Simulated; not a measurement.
# Nb2Sn2O7: structure and electronic properties, part 3 of 3

This session takes Nb2Sn2O7 and sets out to relax cell and atoms, see whether it has a gap, which orbitals make up the states near it and how charge is shared and get the carriers' masses.

DFT PBE, scalar-relativistic, plane waves, PAW.

## 5. Seeking the band edges over the whole zone

Contents of input.yaml:

```yaml
crystal:
  lattice:
    - [0.0, 5.3511035073, 5.3511035073]
    - [5.3511035073, 0.0, 5.3511035073]
    - [5.3511035073, 5.3511035073, 0.0]
  atoms:
    - { symbol: Nb, position: [0.125, 0.125, 0.125] }
    - { symbol: Nb, position: [0.625, 0.125, 0.125] }
    - { symbol: Nb, position: [0.125, 0.125, 0.625] }
    - { symbol: Nb, position: [0.125, 0.625, 0.125] }
    - { symbol: Sn, position: [0.625, 0.625, 0.125] }
    - { symbol: Sn, position: [0.625, 0.625, 0.625] }
    - { symbol: Sn, position: [0.125, 0.625, 0.625] }
    - { symbol: Sn, position: [0.625, 0.125, 0.625] }
    - { symbol: O, position: [0.0622741209, 0.4377258791, 0.0622741209] }
    - { symbol: O, position: [0.0622741209, 0.0622741209, 0.4377258791] }
    - { symbol: O, position: [0.8122741209, 0.1877258791, 0.8122741209] }
    - { symbol: O, position: [0.0622741209, 0.4377258791, 0.4377258791] }
    - { symbol: O, position: [0.1877258791, 0.8122741209, 0.1877258791] }
    - { symbol: O, position: [0.4377258791, 0.0622741209, 0.0622741209] }
    - { symbol: O, position: [0.1877258791, 0.1877258791, 0.8122741209] }
    - { symbol: O, position: [0.1877258791, 0.8122741209, 0.8122741209] }
    - { symbol: O, position: [0.75, 0.75, 0.75] }
    - { symbol: O, position: [0.8122741209, 0.1877258791, 0.1877258791] }
    - { symbol: O, position: [0.4377258791, 0.4377258791, 0.0622741209] }
    - { symbol: O, position: [0.8122741209, 0.8122741209, 0.1877258791] }
    - { symbol: O, position: [0.5, 0.5, 0.5] }
    - { symbol: O, position: [0.4377258791, 0.0622741209, 0.4377258791] }
basis:
  ecutwfc: 420
kpoints:
  mp_grid: { grid: [6, 6, 6] }
  band_path: { path: [VBM, CBM], npoints: 2 }
hamiltonian:
  xc: pbe
scf:
  occupations: { method: gaussian, width: 0.02 }
output:
  forces: false
  stress: false
  eigenvalues: true
checkpoint:
  read: start.run
  write: ck
  compress: false
  write_wavefunctions: false
  write_every: 100000
```

On the command line:

```bash
$ dft run input.yaml --threads 8 --pin off --max-ram 22528MiB --backend cpu --events-out ev --progress --plain --runs-dir out
```

The log of the run, cut to the lines that bear on the results:

```text
[...]
SCF converged after 2 iterations
Free energy (F): -50261.346736 eV
[...]
E sigma→0 (E₀):  -50261.346736 eV
Fermi energy:    10.538885 eV
[...]
--- Band table (eV; the first three rows and the last of 16) ---
[...]
```

It took 18 s on 8 threads of Intel Xeon Platinum 8259CL at 2.50GHz (Skylake/Cascade Lake), shared host; peak memory 1.9 GiB.

start.run is the saved state of the run that this one goes on from.

## 6. Levels beside the edges

input.yaml: that of step 5 with these lines changed.

```diff
@@ -32,3 +32,2 @@
   mp_grid: { grid: [6, 6, 6] }
-  band_path: { path: [VBM, CBM], npoints: 2 }
 hamiltonian:
@@ -41,2 +40,35 @@
   eigenvalues: true
+  eigenstates:
+    kpoints:
+      - [0.0, 0.0, 0.5]
+      - [0.0, 0.017033091, 0.517033091]
+      - [0.0, -0.017033091, 0.482966909]
+      - [0.017033091, 0.0, 0.517033091]
+      - [-0.017033091, 0.0, 0.482966909]
+      - [0.017033091, 0.017033091, 0.5]
+      - [-0.017033091, -0.017033091, 0.5]
+      - [0.012044214, 0.012044214, 0.524088429]
+      - [-0.012044214, -0.012044214, 0.475911571]
+      - [0.012044214, 0.024088429, 0.512044214]
+      - [-0.012044214, -0.024088429, 0.487955786]
+      - [0.024088429, 0.012044214, 0.512044214]
+      - [-0.024088429, -0.012044214, 0.487955786]
+      - [0.01966812, 0.01966812, 0.51966812]
+      - [-0.01966812, -0.01966812, 0.48033188]
+      - [0.0, 0.0, 0.0]
+      - [0.0, 0.017033091, 0.017033091]
+      - [0.0, -0.017033091, -0.017033091]
+      - [0.017033091, 0.0, 0.017033091]
+      - [-0.017033091, 0.0, -0.017033091]
+      - [0.017033091, 0.017033091, 0.0]
+      - [-0.017033091, -0.017033091, 0.0]
+      - [0.012044214, 0.012044214, 0.024088429]
+      - [-0.012044214, -0.012044214, -0.024088429]
+      - [0.012044214, 0.024088429, 0.012044214]
+      - [-0.012044214, -0.024088429, -0.012044214]
+      - [0.024088429, 0.012044214, 0.012044214]
+      - [-0.024088429, -0.012044214, -0.012044214]
+      - [0.01966812, 0.01966812, 0.01966812]
+      - [-0.01966812, -0.01966812, -0.01966812]
+    e_range: [-2.48087, 2.48087]
 checkpoint:
```

On the command line:

```bash
$ dft run input.yaml --threads 8 --pin off --max-ram 22528MiB --backend cpu --events-out ev --progress --plain --runs-dir out
```

The log of the run, cut to the lines that bear on the results:

```text
[...]
NSCF: frozen V_eff on 30 k-points
SCF converged after 2 iterations
Free energy (F): -50261.346736 eV
[...]
E sigma→0 (E₀):  -50261.346736 eV
Fermi energy:    10.538885 eV
[...]
--- Band table (eV; the first three rows and the last of 16) ---
[...]
```

It took 14 s on 8 threads of Intel Xeon Platinum 8259CL at 2.50GHz (Skylake/Cascade Lake), shared host; peak memory 1.9 GiB.

The search puts the valence top at k = (0.000, 0.000, 0.500) and the conduction bottom at (0.000, 0.000, 0.000), 0.98 eV apart.

Curvature masses (electron masses; step 0.02 1/Å; n/a where the band is flat or the point is no extremum):

| carrier | band | x | y | z | [110] | [101] | [011] | [111] |
| --- | --- | --- | --- | --- | --- | --- | --- | --- |
| hole | 96 | 1.74 | 1.74 | 1.74 | 1.89 | 1.91 | 1.91 | 1.98 |
| hole | 95 | 1.32 | 1.32 | 1.32 | 1.42 | 1.11 | 1.11 | 1.13 |
| electron | 97 | 0.99 | 0.99 | 0.99 | 0.94 | 0.94 | 0.94 | 0.90 |
| electron | 98 | 0.83 | 0.83 | 0.83 | 0.86 | 0.86 | 0.86 | 0.90 |

Spin-orbit coupling is left out. With atoms this heavy it splits and remixes the bands at the edges, so these masses, of holes above all, would change.

## 7. Summary of results

The summary covers parts 1 to 3. Changes of volume or cell count from the first structure of part 1.

| quantity | value |
| --- | --- |
| relaxed cell (conventional) | a = 10.702 Å, b = 10.702 Å, c = 10.702 Å, α = 90.00°, β = 90.00°, γ = 90.00° |
| space group (0.01 Å) | Fd-3m (No. 227) |
| volume | 13.93 Å³/atom |
| formation energy (elements from runs with the same settings, not shown) | -2.08 eV/atom |
| gap | 0.98 eV, indirect on the path |
| gap over the zone | 0.98 eV, indirect |
| valence top, conduction bottom (fractional k) | (0.000, 0.000, 0.500), (0.000, 0.000, 0.000) |
| hole masses | 1.11 to 1.98 m0 along the directions sampled |
| electron masses | 0.83 to 0.99 m0 along the directions sampled |

In words: The relaxed volume is 1.6 % smaller than at the start. It has a gap of 0.98 eV, with the valence top at L and the conduction bottom at Γ on the path. Of the projected weight, the top eV of the valence band is O 2p (53 %) and Sn 5s (33 %), and the lowest eV of the conduction band Nb 4d (74 %). Electron masses come out at 0.83 to 0.99 and hole masses at 1.11 to 1.98 m0. These cover the sampled directions only.
